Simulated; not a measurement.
# CaI: which structure is lowest, part 2 of 2

Which of 2 starting structures gives the lowest energy for CaI? Each is relaxed alike.

DFT PBE, scalar-relativistic, plane waves, PAW.

## (7) The relaxation (candidate B)

The input, input.yaml:

```yaml
crystal:
  lattice:
    - [0.0, 4.1355611007, 4.1355611007]
    - [4.1355611007, 0.0, 4.1355611007]
    - [4.1355611007, 4.1355611007, 0.0]
  atoms:
    - { symbol: Ca, position: [0.5, 0.5, 0.5] }
    - { symbol: Ca, position: [0.75, 0.75, 0.75] }
    - { symbol: I, position: [0.0, 0.0, 0.0] }
    - { symbol: I, position: [0.25, 0.25, 0.25] }
basis:
  ecutwfc: 420
kpoints:
  mp_grid: { grid: [10, 10, 10] }
hamiltonian:
  xc: pbe
scf:
  occupations: { method: gaussian, width: 0.1 }
output:
  forces: true
  stress: true
  eigenvalues: true
relax:
  adjacent_minimum: "off"
  f_tol: 0.01
  max_steps: 80
  cell: { stress_tol: 0.05 }
```

The run is started by

```
dft run input.yaml --threads 1 --pin off --max-ram 2560MiB --backend cpu --events-out ev --progress --plain --runs-dir out
```

Log:

```text
Warning: RAYON_NUM_THREADS=1 ignored (pool sized by the plan → 1); use --threads N
Engine: dft, aarch64-unknown-linux-gnu
Pseudopotentials: kind: paw
Pseudopotential: Ca, paw, valence charge 10, recommended cutoff 420 eV (normal), Ca.paw
Pseudopotential: I, paw, valence charge 17, recommended cutoff 420 eV (normal), I.paw
Functional definition: PBE
  parameter kappa = 0.804
  parameter beta = 0.06672455060314922
  exchange = pbe_x(kappa = kappa, mu = beta*pi^2/3)
  correlation = pbe_c(beta = beta)
Crystal: 4 atoms, lattice volume = 141.460 Å³
Basis set: ecut = 420 eV, 2733 PW (Γ), exchange–correlation on 80×80×80 points (8 copies of the dense FFT grid, shifted against one another)
Bands: 33, of which v1, the nominal top of the filled ones, is band 27 counted from 1 (26 counted from 0)
Symmetry: 48 space group operations
Space group: Fd-3m (ITA 227), of the structure as read, at distance tolerance 5.2e-5 Å
k-points: 47 of 1000
Non-local potential: Ca, projectors of the file, l = 0: 3, l = 1: 2, l = 2: 2
Non-local potential: I, projectors of the file, l = 0: 2, l = 1: 2, l = 2: 2, l = 3: 2
PAW form: soft (Blöchl's): semilocal exchange-correlation on the pseudo side does not see the compensation charge
PAW one-centre angular grid: Ca, 110 points (default); XC on 64 Gauss nodes
PAW one-centre angular grid: I, 590 points (default); XC on 64 Gauss nodes
Initial density: superposition of atomic densities (neutral atoms: chi_scale 0, normalization atom), corrected by the library's trained network
Initial wavefunctions: pseudopotential atomic-orbital guess
Functional: x = pbe(κ = 0.804, μ = 0.2195149727645171), c = pbe(β = 0.06672455060314922)
SCF iter   1: F=—  HF=-18661.134277 eV  |F-HF|=—  |Δ(HF+E_count)|=         —  Δρ=1.84e-3  dr2=7.57e-3  ethr=1.77e-3  ⟨swp⟩=9.6  Hψ=8515  notcnv=0
preconditioner: auto → Kerker (q_TF=auto, 2.324 Å⁻¹)  [metal: Δε(μ)=0.034 eV  Ē_g=4.539 eV  σ=0.100 eV  W_gap=0.18  n_scr=26 (ndim 8)  ℏωp=11.7 eV  f_vac=0.000  D(μ)=4.53/eV (n_scr^D=26)]
SCF iter   2: F=—  HF=-18661.135151 eV  |F-HF|=—  |Δ(HF+E_count)|=   8.74e-4  Δρ=1.29e-3  dr2=5.32e-3  ethr=1.40e-5  ⟨swp⟩=3.0  Hψ=3337  notcnv=0  defer=2
SCF iter   3: F=—  HF=-18661.135431 eV  |F-HF|=—  |Δ(HF+E_count)|=   2.80e-4  Δρ=4.92e-4  dr2=3.89e-4  ethr=9.85e-6  ⟨swp⟩=2.1  Hψ=2041  notcnv=0  defer=2
SCF iter   4: F=—  HF=-18661.135275 eV  |F-HF|=—  |Δ(HF+E_count)|=   1.56e-4  Δρ=2.53e-4  dr2=1.10e-4  ethr=7.20e-7  ⟨swp⟩=2.0  Hψ=2590  notcnv=0  defer=2
SCF iter   5: F=—  HF=-18661.135267 eV  |F-HF|=—  |Δ(HF+E_count)|=   7.42e-6  Δρ=6.47e-5  dr2=1.78e-5  ethr=2.04e-7  ⟨swp⟩=2.0  Hψ=2802  notcnv=0  defer=2
SCF iter   6: F=—  HF=-18661.135269 eV  |F-HF|=—  |Δ(HF+E_count)|=   1.95e-6  Δρ=2.68e-5  dr2=2.99e-6  ethr=3.29e-8  ⟨swp⟩=2.0  Hψ=1776  notcnv=0  defer=2
SCF iter   7: F=—  HF=-18661.135269 eV  |F-HF|=—  |Δ(HF+E_count)|=   6.61e-7  Δρ=1.24e-5  dr2=5.53e-7  ethr=5.54e-9  ⟨swp⟩=2.0  Hψ=1781  notcnv=0  defer=2
SCF iter   8: F=-18661.135268 eV  HF=-18661.135268 eV  |F-HF|=1.19e-8  |Δ(HF+E_count)|=   2.01e-7  Δρ=1.90e-6  dr2=1.34e-8  ethr=1.85e-10  ⟨swp⟩=7.0  Hψ=8165  notcnv=0
SCF 1 converged in 8 iterations: F = -18661.135268 eV  dr2 = 1.34e-8
relax step   1: F+E_penalty+E_count = -18661.13526848 eV  Δ(F+E_penalty+E_count) = +0.000e0 eV  max|allowed force component| = 2.139e-17 eV/Å  Δτ_max = 0.0000 Å  P = +1.671 GPa  Ω = 141.460 Å³  (8 SCF iters, dr2 threshold 1.00e-7 eV, accepted)
Crystal: 4 atoms, lattice volume = 148.051 Å³
Basis set: ecut = 420 eV, 2891 PW (Γ), exchange–correlation on 80×80×80 points (8 copies of the dense FFT grid, shifted against one another)
Initial density: handed on by an earlier stage of this run
Initial wavefunctions: those handed on with the density
iter 1 solved again at ethr=1.76e-4 eV; its pass at ethr=3.10e-3 eV (dr2=9.51e-2 eV) is discarded
SCF iter   1: F=—  HF=-18661.213872 eV  |F-HF|=—  |Δ(HF+E_count)|=         —  Δρ=3.94e-3  dr2=9.57e-2  ethr=1.76e-4  ⟨swp⟩=1.2  Hψ=8496  notcnv=0
preconditioner: auto → Kerker (q_TF=auto, 2.306 Å⁻¹)  [metal: Δε(μ)=0.024 eV  Ē_g=4.605 eV  σ=0.100 eV  W_gap=0.13  n_scr=26 (ndim 8)  ℏωp=11.4 eV  f_vac=0.000  D(μ)=5.44/eV (n_scr^D=50)]
SCF iter   2: F=—  HF=-18661.194971 eV  |F-HF|=—  |Δ(HF+E_count)|=   1.89e-2  Δρ=2.28e-3  dr2=3.68e-2  ethr=1.76e-4  ⟨swp⟩=2.1  Hψ=1881  notcnv=0
SCF iter   3: F=—  HF=-18661.183913 eV  |F-HF|=—  |Δ(HF+E_count)|=   1.11e-2  Δρ=7.06e-4  dr2=1.58e-3  ethr=6.82e-5  ⟨swp⟩=2.3  Hψ=2128  notcnv=0
SCF iter   4: F=—  HF=-18661.183723 eV  |F-HF|=—  |Δ(HF+E_count)|=   1.91e-4  Δρ=2.66e-4  dr2=2.01e-4  ethr=2.93e-6  ⟨swp⟩=2.0  Hψ=1882  notcnv=0
SCF iter   5: F=—  HF=-18661.183705 eV  |F-HF|=—  |Δ(HF+E_count)|=   1.81e-5  Δρ=5.18e-5  dr2=8.33e-6  ethr=3.73e-7  ⟨swp⟩=3.0  Hψ=2813  notcnv=0
SCF iter   6: F=-18661.183707 eV  HF=-18661.183707 eV  |F-HF|=4.59e-7  |Δ(HF+E_count)|=   2.12e-6  Δρ=1.64e-5  dr2=3.58e-7  ethr=7.41e-10  ⟨swp⟩=8.2  Hψ=8229  notcnv=0
SCF 2 converged in 6 iterations: F = -18661.183707 eV  dr2 = 3.58e-7
relax step   2: F+E_penalty+E_count = -18661.18370709 eV  Δ(F+E_penalty+E_count) = -4.844e-2 eV  max|allowed force component| = 3.180e-17 eV/Å  Δτ_max = 0.0000 Å  P = +0.737 GPa  Ω = 148.051 Å³  energy of the carried Pulay correction = -5.370e-4 eV  (6 SCF iters, dr2 threshold 4.00e-7 eV, accepted)
Crystal: 4 atoms, lattice volume = 153.699 Å³
Basis set: ecut = 420 eV, 2975 PW (Γ), exchange–correlation on 80×80×80 points (8 copies of the dense FFT grid, shifted against one another)
iter 1 solved again at ethr=1.19e-4 eV; its pass at ethr=3.10e-3 eV (dr2=6.44e-2 eV) is discarded
SCF iter   1: F=—  HF=-18661.217327 eV  |F-HF|=—  |Δ(HF+E_count)|=         —  Δρ=3.16e-3  dr2=6.48e-2  ethr=1.19e-4  ⟨swp⟩=1.0  Hψ=8461  notcnv=0
preconditioner: auto → Kerker (q_TF=auto, 2.292 Å⁻¹)  [metal: Δε(μ)=0.039 eV  Ē_g=4.443 eV  σ=0.100 eV  W_gap=0.22  n_scr=26 (ndim 8)  ℏωp=11.2 eV  f_vac=0.000  D(μ)=5.90/eV (n_scr^D=58)]
SCF iter   2: F=—  HF=-18661.204645 eV  |F-HF|=—  |Δ(HF+E_count)|=   1.27e-2  Δρ=1.81e-3  dr2=2.45e-2  ethr=1.19e-4  ⟨swp⟩=2.0  Hψ=1801  notcnv=0
SCF iter   3: F=—  HF=-18661.197385 eV  |F-HF|=—  |Δ(HF+E_count)|=   7.26e-3  Δρ=5.71e-4  dr2=1.13e-3  ethr=4.54e-5  ⟨swp⟩=2.0  Hψ=1871  notcnv=0
SCF iter   4: F=—  HF=-18661.197236 eV  |F-HF|=—  |Δ(HF+E_count)|=   1.49e-4  Δρ=2.24e-4  dr2=1.50e-4  ethr=2.10e-6  ⟨swp⟩=2.0  Hψ=1771  notcnv=0
SCF iter   5: F=—  HF=-18661.197216 eV  |F-HF|=—  |Δ(HF+E_count)|=   2.01e-5  Δρ=4.54e-5  dr2=7.15e-6  ethr=2.77e-7  ⟨swp⟩=3.0  Hψ=2937  notcnv=0
SCF iter   6: F=-18661.197218 eV  HF=-18661.197217 eV  |F-HF|=4.01e-7  |Δ(HF+E_count)|=   1.50e-6  Δρ=1.44e-5  dr2=2.85e-7  ethr=7.41e-10  ⟨swp⟩=7.7  Hψ=8136  notcnv=0
SCF 3 converged in 6 iterations: F = -18661.197218 eV  dr2 = 2.85e-7
relax step   3: F+E_penalty+E_count = -18661.19721755 eV  Δ(F+E_penalty+E_count) = -1.351e-2 eV  max|allowed force component| = 4.742e-17 eV/Å  Δτ_max = 0.0000 Å  P = +0.076 GPa  Ω = 153.699 Å³  energy of the carried Pulay correction = -9.780e-4 eV  (6 SCF iters, dr2 threshold 4.00e-7 eV, accepted)
Crystal: 4 atoms, lattice volume = 154.379 Å³
iter 1 solved again at ethr=1.71e-6 eV; its pass at ethr=3.10e-3 eV (dr2=9.24e-4 eV) is discarded
SCF iter   1: F=—  HF=-18661.197622 eV  |F-HF|=—  |Δ(HF+E_count)|=         —  Δρ=3.74e-4  dr2=9.14e-4  ethr=1.71e-6  ⟨swp⟩=2.0  Hψ=8416  notcnv=0
preconditioner: auto → Kerker (q_TF=auto, 2.290 Å⁻¹)  [metal: Δε(μ)=0.034 eV  Ē_g=4.285 eV  σ=0.100 eV  W_gap=0.19  n_scr=26 (ndim 8)  ℏωp=11.2 eV  f_vac=0.000  D(μ)=5.50/eV (n_scr^D=50)]
SCF iter   2: F=—  HF=-18661.197444 eV  |F-HF|=—  |Δ(HF+E_count)|=   1.78e-4  Δρ=2.11e-4  dr2=3.38e-4  ethr=1.69e-6  ⟨swp⟩=1.7  Hψ=1598  notcnv=0
SCF iter   3: F=—  HF=-18661.197348 eV  |F-HF|=—  |Δ(HF+E_count)|=   9.55e-5  Δρ=6.77e-5  dr2=1.54e-5  ethr=6.26e-7  ⟨swp⟩=2.0  Hψ=1873  notcnv=0
SCF iter   4: F=—  HF=-18661.197339 eV  |F-HF|=—  |Δ(HF+E_count)|=   9.59e-6  Δρ=2.46e-5  dr2=2.02e-6  ethr=2.86e-8  ⟨swp⟩=1.9  Hψ=1693  notcnv=0
SCF iter   5: F=—  HF=-18661.197338 eV  |F-HF|=—  |Δ(HF+E_count)|=   6.35e-7  Δρ=4.67e-6  dr2=5.58e-8  ethr=3.73e-9  ⟨swp⟩=2.2  Hψ=2215  notcnv=0
SCF iter   6: F=-18661.197338 eV  HF=-18661.197338 eV  |F-HF|=3.14e-9  |Δ(HF+E_count)|=   2.99e-8  Δρ=1.46e-6  dr2=3.13e-9  ethr=2.70e-11  ⟨swp⟩=7.4  Hψ=6520  notcnv=0
SCF 4 converged in 6 iterations: F = -18661.197338 eV  dr2 = 3.13e-9
relax step   4: F+E_penalty+E_count = -18661.19733795 eV  Δ(F+E_penalty+E_count) = -1.204e-4 eV  max|allowed force component| = 8.442e-17 eV/Å  Δτ_max = 0.0000 Å  P = +0.005 GPa  Ω = 154.379 Å³  energy of the carried Pulay correction = -1.030e-3 eV  (6 SCF iters, dr2 threshold 1.46e-8 eV, accepted)
Basis set: ecut = 420 eV, 2975 PW (Γ), exchange–correlation on 90×90×90 points (8 copies of the dense FFT grid, shifted against one another)
Initial wavefunctions: pseudopotential atomic-orbital guess (no wavefunctions were taken with the density)
iter 1 solved again at ethr=9.62e-7 eV; its pass at ethr=3.10e-3 eV (dr2=5.19e-4 eV) is discarded
SCF iter   1: F=—  HF=-18661.182429 eV  |F-HF|=—  |Δ(HF+E_count)|=         —  Δρ=8.57e-4  dr2=3.27e-5  ethr=9.62e-7  ⟨swp⟩=3.1  Hψ=12200  notcnv=0
preconditioner: auto → Kerker (q_TF=auto, 2.290 Å⁻¹)  [metal: Δε(μ)=0.029 eV  Ē_g=4.267 eV  σ=0.100 eV  W_gap=0.16  n_scr=26 (ndim 8)  ℏωp=11.2 eV  f_vac=0.000  D(μ)=5.45/eV (n_scr^D=50)]
SCF iter   2: F=—  HF=-18661.194318 eV  |F-HF|=—  |Δ(HF+E_count)|=   1.19e-2  Δρ=4.33e-4  dr2=6.41e-6  ethr=6.06e-8  ⟨swp⟩=2.0  Hψ=1992  notcnv=0
SCF iter   3: F=—  HF=-18661.198103 eV  |F-HF|=—  |Δ(HF+E_count)|=   3.78e-3  Δρ=5.76e-5  dr2=2.78e-7  ethr=1.19e-8  ⟨swp⟩=2.1  Hψ=2042  notcnv=0
SCF iter   4: F=—  HF=-18661.198229 eV  |F-HF|=—  |Δ(HF+E_count)|=   1.26e-4  Δρ=4.68e-6  dr2=4.40e-8  ethr=5.14e-10  ⟨swp⟩=2.1  Hψ=2326  notcnv=0
SCF iter   5: F=—  HF=-18661.198229 eV  |F-HF|=—  |Δ(HF+E_count)|=   1.61e-7  Δρ=1.74e-6  dr2=9.30e-9  ethr=8.15e-11  ⟨swp⟩=2.0  Hψ=1830  notcnv=0
SCF iter   6: F=—  HF=-18661.198229 eV  |F-HF|=—  |Δ(HF+E_count)|=   2.60e-9  Δρ=2.99e-7  dr2=2.29e-10  ethr=1.72e-11  ⟨swp⟩=2.0  Hψ=1998  notcnv=0
SCF iter   7: F=-18661.198229 eV  HF=-18661.198229 eV  |F-HF|=7.28e-12  |Δ(HF+E_count)|=  1.89e-10  Δρ=8.67e-8  dr2=1.29e-11  ethr=1.00e-12  ⟨swp⟩=7.3  Hψ=6512  notcnv=0
SCF 5 converged in 7 iterations: F = -18661.198229 eV  dr2 = 1.29e-11
relax step   5: F+E_penalty+E_count = -18661.19822947 eV  Δ(F+E_penalty+E_count) = -8.915e-4 eV  max|allowed force component| = 7.980e-17 eV/Å  Δτ_max = 0.0000 Å  P = +0.002 GPa  Ω = 154.379 Å³  stress off target by 1.52e-3 GPa  SCF on the basis re-selected at this cell (its energy is not comparable with the rows above)  (7 SCF iters)
basis re-selected at this cell: Δ(F+E_penalty+E_count) = -8.915e-4 eV, ΔP = -0.004 GPa vs the last step (what re-selecting the basis moved, of the pressure what is left beyond the Pulay correction that the steps carried, after the strain that the cell walked since its last selection, with what the two solves' SCF thresholds leave and, on support functions, any second-order correction that the steps lacked; it is no measure of the basis error at this ecutwfc). The dense FFT grid was sized anew with the basis: this SCF ran on 45×45×45 points, the steps before it on 40×40×40, so part of this shift can come from that change (see relax.cell in the input reference). This SCF's stress stands 1.52e-3 GPa from its target on what of the cell is left free (relax.cell.stress_tol is 5.00e-2 GPa) and its largest allowed force component is 7.98e-17 eV/Å (relax.f_tol is 1.00e-2 eV/Å): within both
SCF converged after 7 iterations
Free energy (F): -18661.198229 eV
Harris-Foulkes:  -18661.198229 eV  (|F-HF|=7.28e-12)
Internal energy: -18661.171028 eV  (E = F + TS)
E sigma→0 (E₀):  -18661.184629 eV
Entropy (-TS):   -0.027202 eV (-6.800 meV/atom)
Fermi energy:    7.244817 eV
--- Per-component energies (eV) ---
  E_band       = -1086.716836
  E_kinetic    = 928.601207
  E_local      = -5651.406190  (includes V_loc(G=0)·N_el)
  E_nonlocal   = -55.298596
  E_hartree    = 2623.608966
  E_xc         = -528.472912
  E_vxc        = -596.696925  (∫ρ·V_xc dr)
  E_paw        = -11347.262927  (= ΣΔE_a)
  E_vpaw       = -959.134181  (= ΣTr[D̂ρ^β])
  E_aug_tail   = -0.000019  (compensation charges beyond the density's cutoff)
  E_ewald      = -4630.940557
  E_smearing   = -0.027202  (= −TS)
  E_closure    = 0.000000  (closes the sum)
  Σ components = -18661.198229   (vs F -18661.198229, Δ=0.00e0)
--- Forces (eV/Å), atoms counted from 1 ---
  atom   1  Ca     0.00000000    -0.00000000    -0.00000000
  atom   2  Ca    -0.00000000     0.00000000     0.00000000
  atom   3  I      0.00000000    -0.00000000    -0.00000000
  atom   4  I     -0.00000000     0.00000000     0.00000000
  max |Σ_I F_I| component: 1.39e-17 eV/Å
--- Stress (GPa, compression-positive) ---
        0.001524       0.000000       0.000000
        0.000000       0.001524       0.000000
        0.000000       0.000000       0.001524
  P = ⅓ Tr σ = 0.0015 GPa (0.015 kbar)
--- Band table (eV; the first three rows and the last of 47) ---
  k-point 0: bands = ["-38.6838", "-38.6838", "-38.6838", "-38.6824", "-38.6824", "-38.6812", "-38.6812", "-38.6812", "-38.6811", "-38.6811", "-35.7827", "-35.7638", "-16.7840", "-16.7840", "-16.7840", "-16.7177", "-16.7177", "-16.7177", "-6.7745", "-5.6331", "3.0061", "3.0061", "3.0061", "3.9498", "3.9498", "3.9498", "5.4185", "7.5374", "7.5374", "8.2531", "8.2531", "8.2531", "9.8739"]
  k-point 1: bands = ["-38.6838", "-38.6838", "-38.6838", "-38.6823", "-38.6823", "-38.6812", "-38.6812", "-38.6812", "-38.6811", "-38.6811", "-35.7824", "-35.7642", "-16.7847", "-16.7847", "-16.7837", "-16.7181", "-16.7170", "-16.7170", "-6.7547", "-5.6568", "2.9234", "2.9573", "2.9573", "3.9266", "4.0097", "4.0097", "5.6960", "7.5743", "7.5743", "8.1442", "8.2695", "8.2695", "9.7384"]
  k-point 2: bands = ["-38.6839", "-38.6839", "-38.6837", "-38.6823", "-38.6823", "-38.6813", "-38.6813", "-38.6813", "-38.6810", "-38.6810", "-35.7814", "-35.7651", "-16.7864", "-16.7864", "-16.7831", "-16.7193", "-16.7154", "-16.7154", "-6.6985", "-5.7227", "2.6875", "2.8503", "2.8503", "4.0398", "4.1463", "4.1463", "6.2778", "7.6620", "7.6620", "7.8804", "8.3418", "8.3418", "9.5275"]
  k-point 46: bands = ["-38.6841", "-38.6841", "-38.6826", "-38.6826", "-38.6818", "-38.6818", "-38.6817", "-38.6817", "-38.6808", "-38.6808", "-35.7733", "-35.7733", "-16.7973", "-16.7973", "-16.7514", "-16.7514", "-16.7053", "-16.7053", "-6.2297", "-6.2297", "2.1953", "2.1953", "3.5074", "3.5074", "4.8133", "4.8133", "7.2853", "7.2853", "8.0215", "8.0215", "8.5857", "8.5857", "9.1455"]
--- Relaxed structure (4 steps of the walk, 4 accepted, 1 SCFs on fresh bases) ---
  F+E_penalty+E_count = -18661.19822947 eV   max|allowed force component| = 7.980e-17 eV/Å   (the final SCF, on the basis selected at the relaxed cell)
  cell:  # Å, volume = 154.3792 Å³
    - [1.4330733842518846e-34, 4.257809752258758, 4.257809752258758]
    - [4.257809752258758, -3.327914858984932e-34, 4.257809752258758]
    - [4.257809752258758, 4.257809752258758, -2.2133022267890214e-34]
  atoms:
    - { symbol: Ca, position: [0.49999999999999994, 0.49999999999999994, 0.49999999999999994] }
    - { symbol: Ca, position: [0.75, 0.75, 0.75] }
    - { symbol: I, position: [-3.212600908854907e-34, 3.0573676448558778e-34, 1.5220136431154802e-34] }
    - { symbol: I, position: [0.24999999999999997, 0.24999999999999997, 0.24999999999999997] }
```

Wall time 65 s (1 thread of Arm Neoverse V1, shared host); peak memory 0.51 GiB.

Relaxation path:

```csv
step,energy from step 1 (eV/cell),largest force component (eV/Å),pressure (GPa),volume (Å³)
1,0.0000,0.0000,1.67,141.46
2,-0.0484,0.0000,0.74,148.05
3,-0.0619,0.0000,0.08,153.70
4,-0.0621,0.0000,0.01,154.38
5,-0.0630,0.0000,0.00,154.38
```

Step 1 is the start. Step 5 repeats the geometry before it on a plane-wave basis chosen anew for that cell, so its energy need not be comparable with the rows above.

Lengths and angles in the start's conventional setting:

|  | before | after | change |
| --- | --- | --- | --- |
| a (Å) | 8.271 | 8.516 | +3.0 % |
| b (Å) | 8.271 | 8.516 | +3.0 % |
| c (Å) | 8.271 | 8.516 | +3.0 % |
| volume (Å³/atom) | 35.36 | 38.59 | +9.1 % |
| shortest distance (Å) | 3.582 | 3.687 | +3.0 % |
| space group (0.01 Å) | Fd-3m | Fd-3m | same |

Forces and stress were held to the start's 48 operations: a distortion of lower symmetry was not tested.

## (8) Changed: dr2_threshold 1.0e-08, chi_scale 0.1

The input, input.yaml:

```yaml
crystal:
  lattice:
    - [0.0, 4.2578097523, 4.2578097523]
    - [4.2578097523, 0.0, 4.2578097523]
    - [4.2578097523, 4.2578097523, 0.0]
  atoms:
    - { symbol: Ca, position: [0.5, 0.5, 0.5] }
    - { symbol: Ca, position: [0.75, 0.75, 0.75] }
    - { symbol: I, position: [0.0, 0.0, 0.0] }
    - { symbol: I, position: [0.25, 0.25, 0.25] }
basis:
  ecutwfc: 420
kpoints:
  mp_grid: { grid: [10, 10, 10] }
hamiltonian:
  xc: pbe
scf:
  occupations: { method: gaussian, width: 0.1 }
  convergence: { dr2_threshold: 1.0e-08 }
  initial_density: { chi_scale: 0.1 }
output:
  forces: true
  eigenvalues: true
  stress: true
```

The run is started by

```
dft run input.yaml --threads 1 --pin off --max-ram 2560MiB --backend cpu --events-out ev --progress --plain --runs-dir out
```

Log, shortened:

```text
Warning: output.stress: scf.convergence.dr2_threshold = 1e-8 eV is looser than the 4e-10 eV advised for a printed stress (1e-10 eV for each atom of the cell: 4). What an SCF threshold leaves in a stress goes as its square root, and in the free energy as the threshold itself, and one [...]
Warning: RAYON_NUM_THREADS=1 ignored (pool sized by the plan → 1); use --threads N
[...]
[... 3 set-up lines as earlier in the session ...]
[...]
Free energy (F): -18661.198229 eV
[...]
E sigma→0 (E₀):  -18661.184629 eV
Entropy (-TS):   -0.027202 eV (-6.800 meV/atom)
Fermi energy:    7.244818 eV
[...]
--- Forces (eV/Å), atoms counted from 1 ---
  atom   1  Ca    -0.00000000     0.00000000    -0.00000000
  atom   2  Ca     0.00000000     0.00000000    -0.00000000
  atom   3  I     -0.00000000    -0.00000000     0.00000000
  atom   4  I      0.00000000     0.00000000     0.00000000
[...]
--- Stress (GPa, compression-positive) ---
        0.001536       0.000000      -0.000000
        0.000000       0.001536      -0.000000
        0.000000       0.000000       0.001536
  P = ⅓ Tr σ = 0.0015 GPa (0.015 kbar)
--- Band table (eV; the first three rows and the last of 47) ---
[...]
```

Run time: 17 s. Hardware: 1 thread of Arm Neoverse V1, shared host; peak memory 0.47 GiB.

```csv
run,ending,energy change,pressure (GPa),gap (eV),force (eV/Å),cycles,time
step 7,converged,0,0.0,0.00,0.00,-,65 s
variant,converged,0.0 meV/atom,0.0,0.00,0.00,11,17 s
```

The changed convergence setting and start doesn't alter the result here (within 0.5 meV/atom).

## (9) Relaxation repeated from the new cell (candidate B)

input.yaml: that of step 7 with these lines changed.

```diff
@@ -2,5 +2,5 @@
   lattice:
-    - [0.0, 4.1355611007, 4.1355611007]
-    - [4.1355611007, 0.0, 4.1355611007]
-    - [4.1355611007, 4.1355611007, 0.0]
+    - [0.0, 4.2578097523, 4.2578097523]
+    - [4.2578097523, 0.0, 4.2578097523]
+    - [4.2578097523, 4.2578097523, 0.0]
   atoms:
```

The run is started by

```
dft run input.yaml --threads 1 --pin off --max-ram 2560MiB --backend cpu --events-out ev --progress --plain --runs-dir out
```

Log, shortened:

```text
Warning: RAYON_NUM_THREADS=1 ignored (pool sized by the plan → 1); use --threads N
[...]
[... 4 set-up lines as earlier in the session ...]
[...]
Crystal: 4 atoms, lattice volume = 154.379 Å³
[...]
--- Relaxed structure (1 steps of the walk, 1 accepted, 1 SCFs on fresh bases) ---
  F+E_penalty+E_count = -18661.19822947 eV   max|allowed force component| = 7.517e-18 eV/Å   (the final SCF, on the basis selected at the relaxed cell)
  cell:  # Å, volume = 154.3792 Å³
    - [0.0, 4.2578097523, 4.2578097523]
    - [4.2578097523, 0.0, 4.2578097523]
    - [4.2578097523, 4.2578097523, 0.0]
  atoms:
    - { symbol: Ca, position: [0.5, 0.5, 0.5] }
    - { symbol: Ca, position: [0.75, 0.75, 0.75] }
    - { symbol: I, position: [0.0, 0.0, 0.0] }
    - { symbol: I, position: [0.25, 0.25, 0.25] }
```

Wall time 30 s (1 thread of Arm Neoverse V1, shared host); peak memory 0.51 GiB.

Relaxation path:

```
step  E - E(step 1) (eV/cell)  largest force component (eV/Å)  pressure (GPa)  volume (Å³)
   1                   0.0000                          0.0000            0.00       154.38
   2                   0.0000                          0.0000            0.00       154.38
```

Step 1 is the start. Step 2 repeats the geometry before it on a plane-wave basis chosen anew for that cell, so its energy need not be comparable with the rows above.

Lengths and angles in the start's conventional setting:

|  | before | after | change |
| --- | --- | --- | --- |
| a (Å) | 8.516 | 8.516 | 0.0 % |
| b (Å) | 8.516 | 8.516 | 0.0 % |
| c (Å) | 8.516 | 8.516 | 0.0 % |
| volume (Å³/atom) | 38.59 | 38.59 | 0.0 % |
| shortest distance (Å) | 3.687 | 3.687 | 0.0 % |
| space group (0.01 Å) | Fd-3m | Fd-3m | same |

The run keeps the 48 symmetry operations of the start, so it could not have lowered the symmetry.

## (10) Results

What follows sums up all 2 parts.

Formation energies count from the elements, computed with the same settings in runs not shown here.

```
candidate                                                             start  space group at the end  atoms  volume (Å³/atom)  energy above the lowest (meV/atom)  gap on the mesh (eV)  formation energy (eV/atom)
        A  structure listed in a database for this formula (P-6m2, No. 187)                   P-6m2      2             33.77                                 0.0                  0.00                      -0.974
        B                                  NaTl (B32) type (Fd-3m, No. 227)                   Fd-3m      4             38.59                               562.7                  0.00                      -0.412
```

In words: A (P-6m2) is lowest, 563 meV/atom under B. Other structures, not tried here, may lie lower. With -0.97 eV/atom the lowest lies under the elements, which doesn't yet make it stable against other compounds of them. Spin-orbit coupling is left out for I. The final runs have no spin polarisation, so no magnetic state was tried and one may lie lower.
